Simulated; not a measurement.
# WS2: random displacements

This session takes WS2 and sets out to see what random moves of the atoms cost.

Computed with an electronic-structure code (DFT PBEsol, scalar-relativistic, plane waves, PAW, unless a step's input says otherwise).

## (1) The system as given

It takes space group P-3m1 (No. 164, trigonal). Conventional cell: a = 3.183 Å, b = 3.183 Å, c = 23.669 Å, α = 90.00°, β = 90.00°, γ = 120.00°. Around W (site symmetry 3m) lie 6 S at 2.41 Å. S (site symmetry 3m) has 3 W at 2.41 Å in its first shell of neighbours.

Structure file:

```
W S
1.0
     3.18321    0.00000    0.00000
    -1.59160    2.75674    0.00000
     0.00000    0.00000   23.66876
W S
2 4
Cartesian
  0.0000 1.8378 15.0845
  1.5916 0.9189 8.5842
  0.0000 1.8378 7.0253
  1.5916 0.9189 13.5253
  0.0000 1.8378 10.1434
  1.5916 0.9189 16.6435
```

The structure comes from the Materials Project (structure only).

## (2) A first look at the start

Contents of input.yaml:

```yaml
crystal:
  lattice:
    - [3.1832085602, 0.0, 0.0]
    - [-1.5916042801, 2.7567394786, 0.0]
    - [0.0, 0.0, 23.66876325]
  atoms:
    - { symbol: W, position: [0.33333333, 0.66666667, 0.63731754] }
    - { symbol: W, position: [0.66666667, 0.33333333, 0.36268246] }
    - { symbol: S, position: [0.33333333, 0.66666667, 0.29681611] }
    - { symbol: S, position: [0.66666667, 0.33333333, 0.57144183] }
    - { symbol: S, position: [0.33333333, 0.66666667, 0.42855817] }
    - { symbol: S, position: [0.66666667, 0.33333333, 0.70318389] }
basis:
  ecutwfc: 420
kpoints:
  mp_grid: { grid: [6, 6, 1] }
hamiltonian:
  xc: pbesol
scf:
  occupations: { method: gaussian, width: 0.1 }
output:
  forces: true
  stress: true
  eigenvalues: true
```

The run is started by

```
$ dft run input.yaml --threads 2 --pin off --max-ram 5120MiB --backend cpu --events-out ev --progress --plain --runs-dir out
```

Standard output (excerpt; [...] marks lines left out):

```text
[...]
SCF converged after 9 iterations
Free energy (F): -24058.099175 eV
[...]
E sigma→0 (E₀):  -24058.099175 eV
Fermi energy:    3.858889 eV
[...]
--- Forces (eV/Å), atoms counted from 1 ---
  atom   1  W      0.00000000     0.00000000     0.00621877
  atom   2  W      0.00000000    -0.00000000    -0.00621877
  atom   3  S      0.00000000     0.00000000     0.10995839
  atom   4  S      0.00000000    -0.00000000     0.08343932
  atom   5  S     -0.00000000     0.00000000    -0.08343932
  atom   6  S     -0.00000000    -0.00000000    -0.10995839
[...]
--- Stress (GPa, compression-positive) ---
       -1.967443       0.000000       0.000000
        0.000000      -1.967443       0.000000
        0.000000       0.000000      -0.566863
  P = ⅓ Tr σ = -1.5006 GPa (-15.006 kbar)
--- Band table (eV; the first three rows and the last of 7) ---
[...]
```

Wall time 4.7 s (2 threads of Intel Xeon at 2.50GHz (Skylake/Cascade Lake), shared host); peak memory 0.49 GiB.

No relaxation comes first: the listed cell is the starting point.

## (3) Zero of the scan

Contents of input.yaml:

```yaml
crystal:
  lattice:
    - [3.1832085602, 0.0, 0.0]
    - [-1.5916042801, 2.7567394786, 0.0]
    - [0.0, 0.0, 23.66876325]
  atoms:
    - { symbol: W, position: [0.3333333333, 0.6666666667, 0.63731754] }
    - { symbol: W, position: [0.6666666667, 0.3333333333, 0.36268246] }
    - { symbol: S, position: [0.3333333333, 0.6666666667, 0.29681611] }
    - { symbol: S, position: [0.6666666667, 0.3333333333, 0.57144183] }
    - { symbol: S, position: [0.3333333333, 0.6666666667, 0.42855817] }
    - { symbol: S, position: [0.6666666667, 0.3333333333, 0.70318389] }
basis:
  ecutwfc: 420
kpoints:
  mp_grid: { grid: [12, 12, 2] }
hamiltonian:
  xc: pbesol
scf:
  occupations: { method: gaussian, width: 0.05 }
output:
  forces: true
  stress: true
  eigenvalues: true
```

The run is started by

```
$ dft run input.yaml --threads 2 --pin off --max-ram 5120MiB --backend cpu --events-out ev --progress --plain --runs-dir out
```

Standard output:

```text
Warning: RAYON_NUM_THREADS=2 ignored (pool sized by the plan → 2); use --threads N
Engine: dft, x86_64-unknown-linux-gnu
Pseudopotentials: kind: paw
Pseudopotential: W, paw, valence charge 14, recommended cutoff 420 eV (normal), W.paw
Pseudopotential: S, paw, valence charge 6, recommended cutoff 420 eV (normal), S.paw
Functional definition: PBEsol
  exchange = pbesol_x
  correlation = pbesol_c
Crystal: 6 atoms, lattice volume = 207.700 Å³
Basis set: ecut = 420 eV, 4099 PW (Γ), exchange–correlation on 48×48×320 points (8 copies of the dense FFT grid, shifted against one another)
Bands: 32, of which v1, the nominal top of the filled ones, is band 26 counted from 1 (25 counted from 0)
Symmetry: 12 space group operations
Space group: P-3m1 (ITA 164), of the structure as read, at distance tolerance 5.9e-5 Å
k-points: 38 of 288
Non-local potential: W, projectors of the file, l = 0: 3, l = 1: 2, l = 2: 2, l = 3: 1
Non-local potential: S, projectors of the file, l = 0: 2, l = 1: 2, l = 2: 2
PAW form: soft (Blöchl's): semilocal exchange-correlation on the pseudo side does not see the compensation charge
PAW frozen core: W, regenerated for the run's functional, and the local potential with it (the file was generated under x = pbe(κ = 0.804, μ = 0.2195149727645171), c = pbe(β = 0.06672455060314922))
PAW frozen core: S, regenerated for the run's functional, and the local potential with it (the file was generated under x = pbe(κ = 0.804, μ = 0.2195149727645171), c = pbe(β = 0.06672455060314922))
PAW one-centre angular grid: W, 590 points (default); XC on 64 Gauss nodes
PAW one-centre angular grid: S, 110 points (default); XC on 64 Gauss nodes
Initial density: superposition of atomic densities (neutral atoms: chi_scale 0, normalization atom), corrected by the library's trained network
Initial wavefunctions: pseudopotential atomic-orbital guess
Functional: x = pbesol(κ = 0.804, μ = 0.12345679012345678), c = pbesol(β = 0.046)
SCF iter   1: F=—  HF=-24058.124646 eV  |F-HF|=—  |Δ(HF+E_count)|=         —  Δρ=6.56e-3  dr2=2.07e-1  ethr=1.77e-3  ⟨swp⟩=8.0  Hψ=6300  notcnv=0
preconditioner: auto → none  [insulator: Δε(μ)=1.348 eV  Ē_g=8.277 eV  σ=0.050 eV  W_gap=1.00  n_scr=16 (ndim 8)  ℏωp=15.5 eV  f_vac=0.458  D(μ)=0.00/eV (n_scr^D=0)  ε∞_Penn≈4.5]
SCF iter   2: F=—  HF=-24058.228877 eV  |F-HF|=—  |Δ(HF+E_count)|=   1.04e-1  Δρ=9.51e-3  dr2=9.08e-1  ethr=3.98e-4  ⟨swp⟩=4.1  Hψ=2966  notcnv=0  defer=52  recentre
SCF iter   3: F=—  HF=-24058.103150 eV  |F-HF|=—  |Δ(HF+E_count)|=   1.26e-1  Δρ=2.78e-3  dr2=4.75e-2  ethr=3.98e-4  ⟨swp⟩=3.6  Hψ=2250  notcnv=0  defer=52
SCF iter   4: F=—  HF=-24058.100765 eV  |F-HF|=—  |Δ(HF+E_count)|=   2.38e-3  Δρ=1.97e-3  dr2=7.12e-3  ethr=9.13e-5  ⟨swp⟩=2.2  Hψ=1703  notcnv=0  defer=50
SCF iter   5: F=—  HF=-24058.103826 eV  |F-HF|=—  |Δ(HF+E_count)|=   3.06e-3  Δρ=7.47e-4  dr2=3.16e-4  ethr=1.37e-5  ⟨swp⟩=2.1  Hψ=1668  notcnv=0  defer=50
SCF iter   6: F=—  HF=-24058.104539 eV  |F-HF|=—  |Δ(HF+E_count)|=   7.13e-4  Δρ=2.21e-4  dr2=4.38e-5  ethr=6.08e-7  ⟨swp⟩=2.2  Hψ=1938  notcnv=0  defer=50
SCF iter   7: F=—  HF=-24058.104347 eV  |F-HF|=—  |Δ(HF+E_count)|=   1.92e-4  Δρ=2.93e-5  dr2=1.99e-6  ethr=8.42e-8  ⟨swp⟩=2.1  Hψ=1817  notcnv=0  defer=50
SCF iter   8: F=-24058.104349 eV  HF=-24058.104349 eV  |F-HF|=8.30e-8  |Δ(HF+E_count)|=   1.21e-6  Δρ=8.46e-6  dr2=9.56e-8  ethr=1.92e-10  ⟨swp⟩=10.9  Hψ=7649  notcnv=0
SCF 1 converged in 8 iterations: F = -24058.104349 eV  dr2 = 9.56e-8
SCF converged after 8 iterations
Free energy (F): -24058.104349 eV
Harris-Foulkes:  -24058.104349 eV  (|F-HF|=8.30e-8)
Internal energy: -24058.104349 eV  (E = F + TS)
E sigma→0 (E₀):  -24058.104349 eV
Fermi energy:    3.862309 eV
--- Per-component energies (eV) ---
  E_band       = -800.773197
  E_kinetic    = 1330.474597
  E_local      = -30627.773628  (includes V_loc(G=0)·N_el)
  E_nonlocal   = 120.486305
  E_hartree    = 14739.389292
  E_xc         = -916.017993
  E_vxc        = -828.125392  (∫ρ·V_xc dr)
  E_paw        = -19208.874378  (= ΣΔE_a)
  E_vpaw       = -274.649976  (= ΣTr[D̂ρ^β])
  E_aug_tail   = -0.000126  (compensation charges beyond the density's cutoff)
  E_ewald      = 10503.520202
  E_core_change = 0.691382  (= ΣΔE_core)
  E_smearing   = -0.000000  (= −TS)
  E_closure    = 0.000000  (closes the sum)
  Σ components = -24058.104349   (vs F -24058.104349, Δ=0.00e0)
--- Forces (eV/Å), atoms counted from 1 ---
  atom   1  W      0.00000000     0.00000000     0.00669123
  atom   2  W      0.00000000    -0.00000000    -0.00669123
  atom   3  S      0.00000000     0.00000000     0.11465961
  atom   4  S      0.00000000    -0.00000000     0.08877274
  atom   5  S      0.00000000     0.00000000    -0.08877274
  atom   6  S     -0.00000000    -0.00000000    -0.11465961
  max |Σ_I F_I| component: 1.39e-17 eV/Å
--- Stress (GPa, compression-positive) ---
       -1.970968       0.000000       0.000000
        0.000000      -1.970968       0.000000
        0.000000       0.000000      -0.585737
  P = ⅓ Tr σ = -1.5092 GPa (-15.092 kbar)
--- Band table (eV; the first three rows and the last of 38) ---
  k-point 0: bands = ["-71.0811", "-71.0811", "-35.3643", "-35.3642", "-35.2082", "-35.2082", "-35.2082", "-35.2082", "-11.9842", "-11.9293", "-10.3194", "-10.2098", "-3.7217", "-3.3970", "-0.0915", "-0.0915", "-0.0886", "-0.0886", "0.3527", "1.1452", "1.1609", "1.1609", "1.1722", "1.1722", "2.6422", "3.1396", "5.7036", "5.7036", "5.7063", "5.7063", "5.8867", "5.8867"]
  k-point 1: bands = ["-71.0811", "-71.0811", "-35.3643", "-35.3642", "-35.2082", "-35.2082", "-35.2082", "-35.2082", "-11.9842", "-11.9293", "-10.3194", "-10.2098", "-3.7217", "-3.3970", "-0.0915", "-0.0915", "-0.0886", "-0.0886", "0.3527", "1.1452", "1.1609", "1.1609", "1.1722", "1.1722", "2.6422", "3.1396", "5.7036", "5.7036", "5.7063", "5.7063", "5.8867", "5.8867"]
  k-point 2: bands = ["-71.0800", "-71.0800", "-35.3601", "-35.3601", "-35.2313", "-35.2313", "-35.2135", "-35.2135", "-11.8687", "-11.8138", "-10.2763", "-10.1702", "-3.5856", "-3.2610", "-0.3897", "-0.3844", "0.0214", "0.0258", "0.0534", "0.5093", "0.9800", "0.9925", "1.2926", "1.5830", "2.6083", "3.0136", "5.5875", "5.6072", "5.6126", "5.7037", "5.7743", "5.8252"]
  k-point 37: bands = ["-71.0621", "-71.0621", "-35.4602", "-35.4602", "-35.4256", "-35.4256", "-35.2939", "-35.2939", "-9.4957", "-9.4957", "-9.3673", "-9.3673", "-3.0108", "-2.9696", "-2.5733", "-2.5733", "-1.7371", "-1.6731", "-1.0863", "-1.0863", "-0.4202", "-0.4202", "0.5054", "0.5054", "2.7712", "2.8297", "4.5874", "4.5874", "5.9544", "6.3656", "6.8625", "6.8625"]
```

Run time: 17 s. Hardware: 2 threads of Intel Xeon at 2.50GHz (Skylake/Cascade Lake), shared host; peak memory 0.58 GiB.

Reference values: F = -24058.1043 eV; pressure -1.51 GPa; largest force 0.115 eV/Å; gap on the mesh 1.45 eV.

## (4) Changing settings: ecutwfc 40.4 Ry

input.yaml, as its differences from that of step 3:

```diff
@@ -13,3 +13,3 @@
 basis:
-  ecutwfc: 420
+  ecutwfc: "40.4 Ry"
 kpoints:
@@ -22,3 +22,3 @@
   forces: true
+  eigenvalues: true
   stress: true
-  eigenvalues: true
```

The run is started by

```
$ dft run input.yaml --threads 2 --pin off --max-ram 5120MiB --backend cpu --events-out ev --progress --plain --runs-dir out
```

Standard output:

```text
Warning: RAYON_NUM_THREADS=2 ignored (pool sized by the plan → 2); use --threads N
Engine: dft, x86_64-unknown-linux-gnu
Pseudopotentials: kind: paw
Pseudopotential: W, paw, valence charge 14, recommended cutoff 420 eV (normal), W.paw
Pseudopotential: S, paw, valence charge 6, recommended cutoff 420 eV (normal), S.paw
Functional definition: PBEsol
  exchange = pbesol_x
  correlation = pbesol_c
Crystal: 6 atoms, lattice volume = 207.700 Å³
Basis set: ecut = 549.6700021689576 eV, 5995 PW (Γ), exchange–correlation on 50×50×384 points (8 copies of the dense FFT grid, shifted against one another)
Bands: 32, of which v1, the nominal top of the filled ones, is band 26 counted from 1 (25 counted from 0)
Symmetry: 12 space group operations
Space group: P-3m1 (ITA 164), of the structure as read, at distance tolerance 5.9e-5 Å
k-points: 38 of 288
Non-local potential: W, projectors of the file, l = 0: 3, l = 1: 2, l = 2: 2, l = 3: 1
Non-local potential: S, projectors of the file, l = 0: 2, l = 1: 2, l = 2: 2
PAW form: soft (Blöchl's): semilocal exchange-correlation on the pseudo side does not see the compensation charge
PAW frozen core: W, regenerated for the run's functional, and the local potential with it (the file was generated under x = pbe(κ = 0.804, μ = 0.2195149727645171), c = pbe(β = 0.06672455060314922))
PAW frozen core: S, regenerated for the run's functional, and the local potential with it (the file was generated under x = pbe(κ = 0.804, μ = 0.2195149727645171), c = pbe(β = 0.06672455060314922))
PAW one-centre angular grid: W, 590 points (default); XC on 64 Gauss nodes
PAW one-centre angular grid: S, 110 points (default); XC on 64 Gauss nodes
Initial density: superposition of atomic densities (neutral atoms: chi_scale 0, normalization atom), corrected by the library's trained network
Initial wavefunctions: pseudopotential atomic-orbital guess
Functional: x = pbesol(κ = 0.804, μ = 0.12345679012345678), c = pbesol(β = 0.046)
SCF iter   1: F=—  HF=-24058.127110 eV  |F-HF|=—  |Δ(HF+E_count)|=         —  Δρ=6.58e-3  dr2=2.08e-1  ethr=1.77e-3  ⟨swp⟩=8.2  Hψ=6592  notcnv=0
preconditioner: auto → none  [insulator: Δε(μ)=1.348 eV  Ē_g=8.277 eV  σ=0.050 eV  W_gap=1.00  n_scr=16 (ndim 8)  ℏωp=15.5 eV  f_vac=0.458  D(μ)=0.00/eV (n_scr^D=0)  ε∞_Penn≈4.5]
SCF iter   2: F=—  HF=-24058.232418 eV  |F-HF|=—  |Δ(HF+E_count)|=   1.05e-1  Δρ=9.54e-3  dr2=9.10e-1  ethr=4.00e-4  ⟨swp⟩=4.3  Hψ=2971  notcnv=0  defer=52  recentre
SCF iter   3: F=—  HF=-24058.105997 eV  |F-HF|=—  |Δ(HF+E_count)|=   1.26e-1  Δρ=2.78e-3  dr2=4.65e-2  ethr=4.00e-4  ⟨swp⟩=3.9  Hψ=2397  notcnv=0  defer=52
SCF iter   4: F=—  HF=-24058.103702 eV  |F-HF|=—  |Δ(HF+E_count)|=   2.30e-3  Δρ=1.98e-3  dr2=7.26e-3  ethr=8.95e-5  ⟨swp⟩=2.3  Hψ=1758  notcnv=0  defer=50
SCF iter   5: F=—  HF=-24058.106741 eV  |F-HF|=—  |Δ(HF+E_count)|=   3.04e-3  Δρ=7.58e-4  dr2=3.44e-4  ethr=1.40e-5  ⟨swp⟩=2.1  Hψ=1761  notcnv=0  defer=50
SCF iter   6: F=—  HF=-24058.107484 eV  |F-HF|=—  |Δ(HF+E_count)|=   7.44e-4  Δρ=2.10e-4  dr2=3.56e-5  ethr=6.61e-7  ⟨swp⟩=2.5  Hψ=2176  notcnv=0  defer=50
SCF iter   7: F=—  HF=-24058.107667 eV  |F-HF|=—  |Δ(HF+E_count)|=   1.83e-4  Δρ=2.31e-5  dr2=1.00e-6  ethr=6.85e-8  ⟨swp⟩=2.4  Hψ=2173  notcnv=0  defer=50
SCF iter   8: F=-24058.107668 eV  HF=-24058.107668 eV  |F-HF|=8.24e-8  |Δ(HF+E_count)|=   5.07e-7  Δρ=7.34e-6  dr2=6.89e-8  ethr=1.92e-10  ⟨swp⟩=10.8  Hψ=7584  notcnv=0
SCF 1 converged in 8 iterations: F = -24058.107668 eV  dr2 = 6.89e-8
SCF converged after 8 iterations
Free energy (F): -24058.107668 eV
Harris-Foulkes:  -24058.107668 eV  (|F-HF|=8.24e-8)
Internal energy: -24058.107668 eV  (E = F + TS)
E sigma→0 (E₀):  -24058.107668 eV
Fermi energy:    3.862316 eV
--- Per-component energies (eV) ---
  E_band       = -800.784511
  E_kinetic    = 1330.510006
  E_local      = -30627.797475  (includes V_loc(G=0)·N_el)
  E_nonlocal   = 120.457090
  E_hartree    = 14739.397783
  E_xc         = -916.027680
  E_vxc        = -828.141665  (∫ρ·V_xc dr)
  E_paw        = -19208.858937  (= ΣΔE_a)
  E_vpaw       = -274.630140  (= ΣTr[D̂ρ^β])
  E_aug_tail   = -0.000039  (compensation charges beyond the density's cutoff)
  E_ewald      = 10503.520202
  E_core_change = 0.691382  (= ΣΔE_core)
  E_smearing   = -0.000000  (= −TS)
  E_closure    = 0.000000  (closes the sum)
  Σ components = -24058.107668   (vs F -24058.107668, Δ=0.00e0)
--- Forces (eV/Å), atoms counted from 1 ---
  atom   1  W      0.00000000     0.00000000     0.00666695
  atom   2  W      0.00000000    -0.00000000    -0.00666695
  atom   3  S      0.00000000     0.00000000     0.11529784
  atom   4  S      0.00000000    -0.00000000     0.08946488
  atom   5  S      0.00000000     0.00000000    -0.08946488
  atom   6  S     -0.00000000     0.00000000    -0.11529784
  max |Σ_I F_I| component: 1.39e-17 eV/Å
--- Stress (GPa, compression-positive) ---
       -1.974961      -0.000000       0.000000
       -0.000000      -1.974961       0.000000
        0.000000       0.000000      -0.588734
  P = ⅓ Tr σ = -1.5129 GPa (-15.129 kbar)
--- Band table (eV; the first three rows and the last of 38) ---
  k-point 0: bands = ["-71.0824", "-71.0824", "-35.3646", "-35.3646", "-35.2086", "-35.2086", "-35.2086", "-35.2086", "-11.9843", "-11.9293", "-10.3195", "-10.2098", "-3.7218", "-3.3970", "-0.0915", "-0.0915", "-0.0885", "-0.0885", "0.3526", "1.1452", "1.1610", "1.1610", "1.1723", "1.1723", "2.6422", "3.1397", "5.7036", "5.7036", "5.7063", "5.7063", "5.8867", "5.8867"]
  k-point 1: bands = ["-71.0824", "-71.0824", "-35.3646", "-35.3646", "-35.2086", "-35.2086", "-35.2086", "-35.2086", "-11.9843", "-11.9293", "-10.3195", "-10.2098", "-3.7218", "-3.3970", "-0.0915", "-0.0915", "-0.0885", "-0.0885", "0.3526", "1.1452", "1.1610", "1.1610", "1.1723", "1.1723", "2.6422", "3.1397", "5.7036", "5.7036", "5.7063", "5.7063", "5.8867", "5.8867"]
  k-point 2: bands = ["-71.0813", "-71.0813", "-35.3605", "-35.3604", "-35.2318", "-35.2318", "-35.2140", "-35.2140", "-11.8688", "-11.8138", "-10.2763", "-10.1702", "-3.5857", "-3.2611", "-0.3897", "-0.3844", "0.0214", "0.0258", "0.0534", "0.5093", "0.9801", "0.9926", "1.2926", "1.5830", "2.6083", "3.0136", "5.5875", "5.6072", "5.6126", "5.7037", "5.7743", "5.8252"]
  k-point 37: bands = ["-71.0634", "-71.0634", "-35.4606", "-35.4606", "-35.4260", "-35.4260", "-35.2942", "-35.2942", "-9.4958", "-9.4958", "-9.3673", "-9.3673", "-3.0107", "-2.9696", "-2.5734", "-2.5734", "-1.7372", "-1.6732", "-1.0864", "-1.0864", "-0.4203", "-0.4203", "0.5055", "0.5055", "2.7712", "2.8297", "4.5874", "4.5874", "5.9544", "6.3657", "6.8625", "6.8625"]
```

Wall time 28 s (2 threads of Intel Xeon at 2.50GHz (Skylake/Cascade Lake), shared host); peak memory 0.71 GiB.

| run | ending | energy change | pressure (GPa) | gap (eV) | force (eV/Å) | cycles | time |
| --- | --- | --- | --- | --- | --- | --- | --- |
| step 3 | converged | 0 | -1.5 | 1.45 | 0.11 | 8 | 17 s |
| variant | converged | -0.6 meV/atom | -1.5 | 1.45 | 0.12 | 8 | 28 s |

Changing the cutoff moves the energy by -0.6 meV/atom. More plane waves (549.67 against 420 eV) lower the energy, so the reference carries at least that much basis error. Cost: 28 s against 17 s.

## (5) Next: random displacements

All atoms are moved at random with no net shift, in some cells together with a random strain.

(Continued in part 2 of 3.)
